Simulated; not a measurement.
# The chromium atom (septet): density functionals in def2-TZVP

What do functionals of several rungs give for the chromium atom (septet)?

Method: def2-TZVP, all electrons in the functionals, frozen cores in the correlation of double hybrids and RPA; program: unnamed code, Gaussian basis.

The runs, in order: SPW92, PBE, BLYP, revPBE, r2SCAN, B97M-V, PBE0, B3LYP, r2SCANh, r2SCAN0, BHLYP, CAM-B3LYP, wB97X-V, wB97M-V, HSE06, B2PLYP, PBE-QIDH, RPA-PBE.

2 further runs of the same task are left out: 2 that didn't finish.

## 1. The atom

A free atom, in its lowest state of this spin that the program finds.

1 atom, charge 0, spin multiplicity 7.

No dispersion term is added; B97M-V, wB97X-V, wB97M-V hold VV10 nonlocal correlation. B3LYP takes the VWN-RPA correlation. HSE06 is the plane-wave form.

## 2. SPW92 (unrestricted)

in.yaml

```yaml
crystal:
  periodic: [false, false, false]
  atoms:
    - {symbol: Cr, position_ang: [0.000000, 0.000000, 0.000000]}
basis:
  gaussian: {orbitals: def2-TZVP}
magnetization: {spin_polarized: true, initial_magnetization: 6}
hamiltonian: {xc: {name: SPW92}}
```

The run is started by

```sh
dft run in.yaml --threads 1 --pin off --events-out ev --progress --plain --max-ram 2393MiB
```

Log:

```text
Functional definition: SPW92
  name "SPW92"
  cite "Dirac, Proc. Camb. Phil. Soc. 26, 376 (1930) doi:10.1017/S0305004100016108"
  cite "Slater, Phys. Rev. 81, 385 (1951) doi:10.1103/PhysRev.81.385"
  cite "Perdew & Wang, Phys. Rev. B 45, 13244 (1992) doi:10.1103/PhysRevB.45.13244"
  exchange = slater_x
  correlation = pw_c
382 factors; their error is unknown
mean field evaluation 1: about -28352.3504 eV, gradient 4.8e1 eV
mean field evaluation 2: about -28235.7913 eV, gradient 1.6e2 eV
mean field evaluation 4: about -28358.6654 eV, gradient 6.6e0 eV
mean field evaluation 8: about -28358.8091 eV, gradient 4.1e-4 eV
mean field -28358.80910584 eV, -1042.1670123485 hartree, gradient 3.5e-5 eV, S^2 12.000097; 0 other end points of the search recorded, 0 dependent functions left out
reference -28358.80913201 eV, -1042.1670133100 hartree; 15, 9 occupied and 30, 36 virtual orbitals, 382 factors
Total energy: -28358.80913201 eV, -1042.1670133100 hartree
```

It took 0.21 s on 1 thread of Intel Xeon 6975P-C, shared host.

From the report: ⟨S²⟩ of the determinant 12.000 (pure septet: 12.00).

## 3. PBE (unrestricted)

Changes to in.yaml since step 2:

```diff
@@ -7,2 +7,3 @@
 magnetization: {spin_polarized: true, initial_magnetization: 6}
-hamiltonian: {xc: {name: SPW92}}
+hamiltonian: {xc: {name: PBE}}
+output: {orbitals: {seedname: orbitals}}
```

The command is unchanged.

Log:

```text
Functional definition: PBE
  name "PBE"
  cite "Perdew, Burke & Ernzerhof, Phys. Rev. Lett. 77, 3865 (1996) doi:10.1103/PhysRevLett.77.3865"
  parent pbe
  parameter kappa = 0.804
  parameter beta = 0.06672455060314922
  exchange = pbe_x(kappa = kappa, mu = beta*pi^2/3)
  correlation = pbe_c(beta = beta)
382 factors; their error is unknown
mean field evaluation 1: about -28407.5401 eV, gradient 4.8e1 eV
mean field evaluation 2: about -28280.9549 eV, gradient 1.6e2 eV
mean field evaluation 4: about -28413.8635 eV, gradient 8.0e0 eV
mean field evaluation 8: about -28414.0812 eV, gradient 5.0e-3 eV
mean field -28414.08123376 eV, -1044.1982255848 hartree, gradient 9.2e-6 eV, S^2 12.000061; 0 other end points of the search recorded, 0 dependent functions left out
reference -28414.08126680 eV, -1044.1982267988 hartree; 15, 9 occupied and 30, 36 virtual orbitals, 382 factors
Total energy: -28414.08126680 eV, -1044.1982267988 hartree
```

It took 0.33 s on 1 thread of Intel Xeon 6975P-C, shared host.

From the report: ⟨S²⟩ of the determinant 12.000 (pure septet: 12.00).

## 4. BLYP (unrestricted)

Changes to in.yaml since step 3:

```diff
@@ -7,3 +7,2 @@
 magnetization: {spin_polarized: true, initial_magnetization: 6}
-hamiltonian: {xc: {name: PBE}}
-output: {orbitals: {seedname: orbitals}}
+hamiltonian: {xc: {name: BLYP}}
```

Launched as before.

Log:

```text
Functional definition: BLYP
  name "BLYP"
  cite "Becke, Phys. Rev. A 38, 3098 (1988) doi:10.1103/PhysRevA.38.3098"
  cite "Lee, Yang & Parr, Phys. Rev. B 37, 785 (1988) doi:10.1103/PhysRevB.37.785"
  parameter beta = 0.0042
  parameter a = 0.04918
  parameter b = 0.132
  parameter c = 0.2533
  parameter d = 0.349
  exchange = b88_x(beta = beta)
  correlation = lyp_c(a = a, b = b, c = c, d = d)
382 factors; their error is unknown
mean field evaluation 1: about -28414.6031 eV, gradient 4.9e1 eV
mean field evaluation 2: about -28284.6761 eV, gradient 1.6e2 eV
mean field evaluation 4: about -28421.0757 eV, gradient 8.2e0 eV
mean field evaluation 8: about -28421.3151 eV, gradient 1.1e-1 eV
mean field -28421.30742556 eV, -1044.4637832353 hartree, gradient 4.1e-6 eV, S^2 12.000294; 0 other end points of the search recorded, 0 dependent functions left out
reference -28421.30764846 eV, -1044.4637914268 hartree; 15, 9 occupied and 30, 36 virtual orbitals, 382 factors
Total energy: -28421.30764846 eV, -1044.4637914268 hartree
```

It took 0.42 s on 1 thread of Intel Xeon 6975P-C, shared host.

From the report: ⟨S²⟩ of the determinant 12.000 (pure septet: 12.00).

## 5. revPBE (unrestricted)

Changes to in.yaml since step 4:

```diff
@@ -7,2 +7,2 @@
 magnetization: {spin_polarized: true, initial_magnetization: 6}
-hamiltonian: {xc: {name: BLYP}}
+hamiltonian: {xc: {name: revPBE}}
```

Same command.

Log:

```text
Functional definition: revPBE
  name "revPBE"
  cite "Zhang & Yang, Phys. Rev. Lett. 80, 890 (1998) doi:10.1103/PhysRevLett.80.890"
  cite "Perdew, Burke & Ernzerhof, Phys. Rev. Lett. 77, 3865 (1996) doi:10.1103/PhysRevLett.77.3865"
  parameter kappa = 1.245
  parameter beta = 0.06672455060314922
  exchange = pbe_x(kappa = kappa, mu = beta*pi^2/3)
  correlation = pbe_c(beta = beta)
382 factors; their error is unknown
mean field evaluation 1: about -28411.2519 eV, gradient 4.8e1 eV
mean field evaluation 2: about -28281.9750 eV, gradient 1.6e2 eV
mean field evaluation 4: about -28417.5360 eV, gradient 8.5e0 eV
mean field evaluation 8: about -28417.7848 eV, gradient 4.9e-3 eV
mean field -28417.78484568 eV, -1044.3343308124 hartree, gradient 4.6e-6 eV, S^2 12.000056; 0 other end points of the search recorded, 0 dependent functions left out
reference -28417.78488676 eV, -1044.3343323220 hartree; 15, 9 occupied and 30, 36 virtual orbitals, 382 factors
Total energy: -28417.78488676 eV, -1044.3343323220 hartree
```

Wall time 0.33 s (1 thread of Intel Xeon 6975P-C, shared host).

From the report: ⟨S²⟩ of the determinant 12.000 (pure septet: 12.00).

## 6. r2SCAN (unrestricted)

Changes to in.yaml since step 5:

```diff
@@ -7,2 +7,2 @@
 magnetization: {spin_polarized: true, initial_magnetization: 6}
-hamiltonian: {xc: {name: revPBE}}
+hamiltonian: {xc: {name: r2SCAN}}
```

Same command.

Log:

```text
Functional definition: r2SCAN
  name "r2SCAN"
  cite "Furness, Kaplan, Ning, Perdew & Sun, J. Phys. Chem. Lett. 11, 8208 (2020) doi:10.1021/acs.jpclett.0c02405"
  cite "Furness, Kaplan, Ning, Perdew & Sun, J. Phys. Chem. Lett. 11, 9248 (2020) doi:10.1021/acs.jpclett.0c03077"
  parent r2scan
  parameter k0 = 0.174
  parameter k1 = 0.065
  parameter a1 = 4.9479
  exchange = r2scan_x(k0 = k0, k1 = k1, a1 = a1)
  correlation = r2scan_c
382 factors; their error is unknown
mean field evaluation 1: about -28413.9017 eV, gradient 4.7e1 eV
mean field evaluation 2: about -28323.8432 eV, gradient 1.3e2 eV
mean field evaluation 4: about -28419.7894 eV, gradient 7.0e0 eV
mean field evaluation 8: about -28419.9385 eV, gradient 4.0e-2 eV
mean field -28419.93847744 eV, -1044.4134753196 hartree, gradient 2.1e-5 eV, S^2 12.000054; 0 other end points of the search recorded, 0 dependent functions left out
reference -28419.93849392 eV, -1044.4134759254 hartree; 15, 9 occupied and 30, 36 virtual orbitals, 382 factors
Total energy: -28419.93849392 eV, -1044.4134759254 hartree
```

Wall time 0.87 s (1 thread of Intel Xeon 6975P-C, shared host).

From the report: ⟨S²⟩ of the determinant 12.000 (pure septet: 12.00).

## 7. B97M-V (unrestricted)

Changes to in.yaml since step 6:

```diff
@@ -7,2 +7,2 @@
 magnetization: {spin_polarized: true, initial_magnetization: 6}
-hamiltonian: {xc: {name: r2SCAN}}
+hamiltonian: {xc: {name: B97M-V}}
```

Launched as before.

Log:

```text
Functional definition: B97M-V
  name "B97M-V"
  cite "Mardirossian & Head-Gordon, J. Chem. Phys. 142, 074111 (2015) doi:10.1063/1.4907719"
  cite "Becke, J. Chem. Phys. 107, 8554 (1997) doi:10.1063/1.475007"
  cite "Vydrov & Van Voorhis, J. Chem. Phys. 133, 244103 (2010) doi:10.1063/1.3521275"
  # Of w^i u^j: cxij and so on, Table III.
  parameter cx00 = 1.000
  parameter cx01 = 1.308
  parameter cx02 = 1.901
  parameter cx10 = 0.416
  parameter cx11 = 3.070
  parameter css00 = 1.000
  parameter css02 = -1.855
  parameter css10 = -5.668
  parameter css32 = -20.497
  parameter css42 = -20.364
  parameter cos00 = 1.000
  parameter cos01 = 1.573
  parameter cos03 = -6.298
  parameter cos10 = 2.535
  parameter cos32 = -6.427
  parameter b = 6.0
  parameter c = 0.01
  gx(w, u) = cx00 + cx01*u + cx02*u^2 + (cx10 + cx11*u)*w
  gss(w, u) = css00 + css02*u^2 + css10*w + (css32*w^3 + css42*w^4)*u^2
  gos(w, u) = cos00 + cos01*u + cos03*u^3 + cos10*w + cos32*w^3*u^2
  exchange = spin_sum(e_x_unif_s*gx(b97_w, b97_u_x))
  correlation = spin_sum(e_c_pw_mod_same_spin*gss(b97_w, b97_u_same))
      + integral(e_c_pw_mod_opposite_spin*gos(b97_w_opposite, b97_u_opposite)) + vv10(b, c)
382 factors; their error is unknown
mean field evaluation 1: about -28407.4399 eV, gradient 4.8e1 eV
mean field evaluation 2: about -28286.2100 eV, gradient 1.5e2 eV
mean field evaluation 4: about -28413.8228 eV, gradient 6.0e0 eV
mean field evaluation 8: about -28413.9492 eV, gradient 8.3e-3 eV
mean field -28413.94915200 eV, -1044.1933716695 hartree, gradient 2.5e-5 eV, S^2 12.000244; 0 other end points of the search recorded, 0 dependent functions left out
reference -28413.94919783 eV, -1044.1933733538 hartree; 15, 9 occupied and 30, 36 virtual orbitals, 382 factors
Total energy: -28413.94919783 eV, -1044.1933733538 hartree
```

Wall time 1.3 s (1 thread of Intel Xeon 6975P-C, shared host).

From the report: ⟨S²⟩ of the determinant 12.000 (pure septet: 12.00).

## 8. PBE0 (unrestricted)

Changes to in.yaml since step 7:

```diff
@@ -7,2 +7,3 @@
 magnetization: {spin_polarized: true, initial_magnetization: 6}
-hamiltonian: {xc: {name: B97M-V}}
+hamiltonian: {xc: {name: PBE0}}
+output: {orbitals: {seedname: orbitals}}
```

The command is unchanged.

Log:

```text
Functional definition: PBE0
  name "PBE0"
  cite "Adamo & Barone, J. Chem. Phys. 110, 6158 (1999) doi:10.1063/1.478522"
  cite "Perdew, Burke & Ernzerhof, Phys. Rev. Lett. 77, 3865 (1996) doi:10.1103/PhysRevLett.77.3865"
  parent pbe
  parameter a = 0.25
  parameter kappa = 0.804
  parameter beta = 0.06672455060314922
  exchange = (1 - a)*pbe_x(kappa = kappa, mu = beta*pi^2/3) + a*exact_x
  correlation = pbe_c(beta = beta)
299 factors; integrals over basis functions are off by at most 1.2e-4 eV
mean field evaluation 1: about -28409.7958 eV, gradient 4.3e1 eV
mean field evaluation 2: about -28373.3925 eV, gradient 1.1e2 eV
mean field evaluation 4: about -28414.8158 eV, gradient 1.8e0 eV
mean field evaluation 8: about -28414.8255 eV, gradient 2.2e-2 eV
mean field -28414.82545589 eV, -1044.2255752435 hartree, gradient 7.6e-6 eV, S^2 12.000030; 0 other end points of the search recorded, 0 dependent functions left out
reference -28414.82548061 eV, -1044.2255761520 hartree; 15, 9 occupied and 30, 36 virtual orbitals, 299 factors
Total energy: -28414.82548061 eV, -1044.2255761520 hartree
```

Wall time 0.54 s (1 thread of Intel Xeon 6975P-C, shared host).

From the report: ⟨S²⟩ of the determinant 12.000 (pure septet: 12.00).

## 9. B3LYP (unrestricted)

Changes to in.yaml since step 8:

```diff
@@ -7,3 +7,2 @@
 magnetization: {spin_polarized: true, initial_magnetization: 6}
-hamiltonian: {xc: {name: PBE0}}
-output: {orbitals: {seedname: orbitals}}
+hamiltonian: {xc: {name: B3LYP}}
```

The command is unchanged.

Log:

```text
Functional definition: B3LYP
  name "B3LYP"
  cite "Stephens, Devlin, Chabalowski & Frisch, J. Phys. Chem. 98, 11623 (1994) doi:10.1021/j100096a001"
  cite "Becke, Phys. Rev. A 38, 3098 (1988) doi:10.1103/PhysRevA.38.3098"
  cite "Lee, Yang & Parr, Phys. Rev. B 37, 785 (1988) doi:10.1103/PhysRevB.37.785"
  cite "Vosko, Wilk & Nusair, Can. J. Phys. 58, 1200 (1980) doi:10.1139/p80-159"
  parameter a0 = 0.2
  parameter ax = 0.72
  parameter ac = 0.81
  exchange = (1 - a0 - ax)*slater_x + ax*b88_x + a0*exact_x
  correlation = (1 - ac)*vwn_rpa_c + ac*lyp_c
299 factors; integrals over basis functions are off by at most 1.2e-4 eV
mean field evaluation 1: about -28415.5011 eV, gradient 4.5e1 eV
mean field evaluation 2: about -28360.0898 eV, gradient 1.3e2 eV
mean field evaluation 4: about -28420.9030 eV, gradient 2.7e0 eV
mean field evaluation 8: about -28420.9251 eV, gradient 2.2e-2 eV
mean field -28420.92509775 eV, -1044.4497329475 hartree, gradient 4.6e-6 eV, S^2 12.000216; 0 other end points of the search recorded, 0 dependent functions left out
reference -28420.92526604 eV, -1044.4497391318 hartree; 15, 9 occupied and 30, 36 virtual orbitals, 299 factors
Total energy: -28420.92526604 eV, -1044.4497391318 hartree
```

Wall time 0.51 s (1 thread of Intel Xeon 6975P-C, shared host).

From the report: ⟨S²⟩ of the determinant 12.000 (pure septet: 12.00).

## 10. r2SCANh (unrestricted)

Changes to in.yaml since step 9:

```diff
@@ -7,2 +7,2 @@
 magnetization: {spin_polarized: true, initial_magnetization: 6}
-hamiltonian: {xc: {name: B3LYP}}
+hamiltonian: {xc: {name: r2SCANh}}
```

Same command.

Log:

```text
Functional definition: r2SCANh
  name "r2SCANh"
  cite "Bursch, Neugebauer, Ehlert & Grimme, J. Chem. Phys. 156, 134105 (2022) doi:10.1063/5.0086040"
  cite "Furness, Kaplan, Ning, Perdew & Sun, J. Phys. Chem. Lett. 11, 8208 (2020) doi:10.1021/acs.jpclett.0c02405"
  cite "Furness, Kaplan, Ning, Perdew & Sun, J. Phys. Chem. Lett. 11, 9248 (2020) doi:10.1021/acs.jpclett.0c03077"
  parent r2scan
  parameter a = 0.1
  parameter k0 = 0.174
  parameter k1 = 0.065
  parameter a1 = 4.9479
  exchange = (1 - a)*r2scan_x(k0 = k0, k1 = k1, a1 = a1) + a*exact_x
  correlation = r2scan_c
299 factors; integrals over basis functions are off by at most 1.2e-4 eV
mean field evaluation 1: about -28414.2194 eV, gradient 4.5e1 eV
mean field evaluation 2: about -28370.5163 eV, gradient 1.2e2 eV
mean field evaluation 4: about -28419.6802 eV, gradient 2.1e0 eV
mean field evaluation 8: about -28419.6901 eV, gradient 4.9e-2 eV
mean field -28419.69015637 eV, -1044.4043496886 hartree, gradient 4.7e-5 eV, S^2 12.000050; 0 other end points of the search recorded, 0 dependent functions left out
reference -28419.69017147 eV, -1044.4043502435 hartree; 15, 9 occupied and 30, 36 virtual orbitals, 299 factors
Total energy: -28419.69017147 eV, -1044.4043502435 hartree
```

Run time: 0.96 s. Hardware: 1 thread of Intel Xeon 6975P-C, shared host.

From the report: ⟨S²⟩ of the determinant 12.000 (pure septet: 12.00).

## 11. r2SCAN0 (unrestricted)

Changes to in.yaml since step 10:

```diff
@@ -7,2 +7,2 @@
 magnetization: {spin_polarized: true, initial_magnetization: 6}
-hamiltonian: {xc: {name: r2SCANh}}
+hamiltonian: {xc: {name: r2SCAN0}}
```

The command is unchanged.

Log:

```text
Functional definition: r2SCAN0
  name "r2SCAN0"
  cite "Bursch, Neugebauer, Ehlert & Grimme, J. Chem. Phys. 156, 134105 (2022) doi:10.1063/5.0086040"
  cite "Furness, Kaplan, Ning, Perdew & Sun, J. Phys. Chem. Lett. 11, 8208 (2020) doi:10.1021/acs.jpclett.0c02405"
  cite "Furness, Kaplan, Ning, Perdew & Sun, J. Phys. Chem. Lett. 11, 9248 (2020) doi:10.1021/acs.jpclett.0c03077"
  parent r2scan
  parameter a = 0.25
  parameter k0 = 0.174
  parameter k1 = 0.065
  parameter a1 = 4.9479
  exchange = (1 - a)*r2scan_x(k0 = k0, k1 = k1, a1 = a1) + a*exact_x
  correlation = r2scan_c
299 factors; integrals over basis functions are off by at most 1.2e-4 eV
mean field evaluation 1: about -28414.5944 eV, gradient 4.2e1 eV
mean field evaluation 2: about -28395.0623 eV, gradient 9.1e1 eV
mean field evaluation 4: about -28419.3352 eV, gradient 9.1e-1 eV
mean field evaluation 8: about -28419.3353 eV, gradient 9.9e-4 eV
mean field -28419.33526634 eV, -1044.3913077205 hartree, gradient 4.1e-5 eV, S^2 12.000047; 0 other end points of the search recorded, 0 dependent functions left out
reference -28419.33527920 eV, -1044.3913081934 hartree; 15, 9 occupied and 30, 36 virtual orbitals, 299 factors
Total energy: -28419.33527920 eV, -1044.3913081934 hartree
```

It took 1 s on 1 thread of Intel Xeon 6975P-C, shared host.

From the report: ⟨S²⟩ of the determinant 12.000 (pure septet: 12.00).

## 12. BHLYP (unrestricted)

Changes to in.yaml since step 11:

```diff
@@ -7,2 +7,2 @@
 magnetization: {spin_polarized: true, initial_magnetization: 6}
-hamiltonian: {xc: {name: r2SCAN0}}
+hamiltonian: {xc: {name: BHLYP}}
```

The command is unchanged.

Log:

```text
Functional definition: BHLYP
  name "BHLYP"
  cite "Becke, J. Chem. Phys. 98, 1372 (1993) doi:10.1063/1.464304"
  cite "Becke, Phys. Rev. A 38, 3098 (1988) doi:10.1103/PhysRevA.38.3098"
  cite "Lee, Yang & Parr, Phys. Rev. B 37, 785 (1988) doi:10.1103/PhysRevB.37.785"
  parameter a = 0.5
  exchange = (1 - a)*b88_x + a*exact_x
  correlation = lyp_c
299 factors; integrals over basis functions are off by at most 1.2e-4 eV
mean field evaluation 1: about -28415.5377 eV, gradient 4.0e1 eV
mean field evaluation 2: about -28409.3180 eV, gradient 6.3e1 eV
mean field evaluation 4: about -28419.5599 eV, gradient 2.5e-1 eV
mean field evaluation 8: about -28419.5618 eV, gradient 1.1e-2 eV
mean field -28419.56179138 eV, -1044.3996323622 hartree, gradient 2.9e-5 eV, S^2 12.000244; 0 other end points of the search recorded, 0 dependent functions left out
reference -28419.56190565 eV, -1044.3996365616 hartree; 15, 9 occupied and 30, 36 virtual orbitals, 299 factors
Total energy: -28419.56190565 eV, -1044.3996365616 hartree
```

Wall time 0.63 s (1 thread of Intel Xeon 6975P-C, shared host).

From the report: ⟨S²⟩ of the determinant 12.000 (pure septet: 12.00).

## 13. CAM-B3LYP (unrestricted)

Changes to in.yaml since step 12:

```diff
@@ -7,2 +7,2 @@
 magnetization: {spin_polarized: true, initial_magnetization: 6}
-hamiltonian: {xc: {name: BHLYP}}
+hamiltonian: {xc: {name: CAM-B3LYP}}
```

Same command.

Log:

```text
Functional definition: CAM-B3LYP
  name "CAM-B3LYP"
  cite "Yanai, Tew & Handy, Chem. Phys. Lett. 393, 51 (2004) doi:10.1016/j.cplett.2004.06.011"
  cite "Iikura, Tsuneda, Yanai & Hirao, J. Chem. Phys. 115, 3540 (2001) doi:10.1063/1.1383587"
  cite "Becke, Phys. Rev. A 38, 3098 (1988) doi:10.1103/PhysRevA.38.3098"
  cite "Lee, Yang & Parr, Phys. Rev. B 37, 785 (1988) doi:10.1103/PhysRevB.37.785"
  cite "Vosko, Wilk & Nusair, Can. J. Phys. 58, 1200 (1980) doi:10.1139/p80-159"
  parameter alpha = 0.19
  parameter beta = 0.46
  parameter omega = 0.33/bohr
  parameter ac = 0.81
  # Exact exchange under (alpha + beta erf(omega r))/r, Becke's under what is left of 1/r.
  exchange = (1 - alpha - beta)*b88_x + beta*b88_x_sr(omega) + alpha*exact_x + beta*exact_x_lr(omega)
  correlation = (1 - ac)*vwn5_c + ac*lyp_c
299 factors; integrals over basis functions are off by at most 1.2e-4 eV
73 factors; integrals over basis functions are off by at most 1.2e-4 eV
mean field evaluation 1: about -28416.9301 eV, gradient 4.2e1 eV
mean field evaluation 2: about -28405.9514 eV, gradient 7.7e1 eV
mean field evaluation 4: about -28421.4906 eV, gradient 5.7e-1 eV
mean field evaluation 8: about -28421.4927 eV, gradient 6.4e-4 eV
mean field -28421.49266601 eV, -1044.4705906962 hartree, gradient 2.4e-6 eV, S^2 12.000157; 0 other end points of the search recorded, 0 dependent functions left out
reference -28421.49274513 eV, -1044.4705936040 hartree; 15, 9 occupied and 30, 36 virtual orbitals, 299 factors
Total energy: -28421.49274513 eV, -1044.4705936040 hartree
```

Wall time 0.54 s (1 thread of Intel Xeon 6975P-C, shared host).

From the report: ⟨S²⟩ of the determinant 12.000 (pure septet: 12.00).

## 14. wB97X-V (unrestricted)

Changes to in.yaml since step 13:

```diff
@@ -7,2 +7,2 @@
 magnetization: {spin_polarized: true, initial_magnetization: 6}
-hamiltonian: {xc: {name: CAM-B3LYP}}
+hamiltonian: {xc: {name: wB97X-V}}
```

Same command.

Log:

```text
Functional definition: wB97X-V
  name "wB97X-V"
  cite "Mardirossian & Head-Gordon, Phys. Chem. Chem. Phys. 16, 9904 (2014) doi:10.1039/C3CP54374A"
  cite "Becke, J. Chem. Phys. 107, 8554 (1997) doi:10.1063/1.475007"
  cite "Vydrov & Van Voorhis, J. Chem. Phys. 133, 244103 (2010) doi:10.1063/1.3521275"
  parameter omega = 0.3/bohr
  parameter cx = 0.167
  parameter cx1 = 0.603
  parameter cx2 = 1.194
  parameter css0 = 0.556
  parameter css1 = -0.257
  parameter cos0 = 1.219
  parameter cos1 = -1.850
  parameter b = 6.0
  parameter c = 0.01
  exchange = spin_sum(e_x_unif_sr(omega)*poly(b97_u_x, 1 - cx, cx1, cx2)) + cx*exact_x_sr(omega) + exact_x_lr(omega)
  correlation = spin_sum(e_c_pw_same_spin*poly(b97_u_same, css0, css1))
      + integral(e_c_pw_opposite_spin*poly(b97_u_opposite, cos0, cos1)) + vv10(b, c)
299 factors; integrals over basis functions are off by at most 1.2e-4 eV
70 factors; integrals over basis functions are off by at most 4.9e-5 eV
mean field evaluation 1: about -28412.0009 eV, gradient 4.0e1 eV
mean field evaluation 2: about -28407.7823 eV, gradient 5.9e1 eV
mean field evaluation 4: about -28416.1653 eV, gradient 3.1e-1 eV
mean field evaluation 8: about -28416.1677 eV, gradient 2.0e-2 eV
mean field -28416.16767737 eV, -1044.2749009730 hartree, gradient 8.9e-6 eV, S^2 12.000115; 0 other end points of the search recorded, 0 dependent functions left out
reference -28416.16767952 eV, -1044.2749010521 hartree; 15, 9 occupied and 30, 36 virtual orbitals, 299 factors
Total energy: -28416.16767952 eV, -1044.2749010521 hartree
```

Run time: 1.7 s. Hardware: 1 thread of Intel Xeon 6975P-C, shared host.

From the report: ⟨S²⟩ of the determinant 12.000 (pure septet: 12.00).

(Continued in part 2 of 2.)
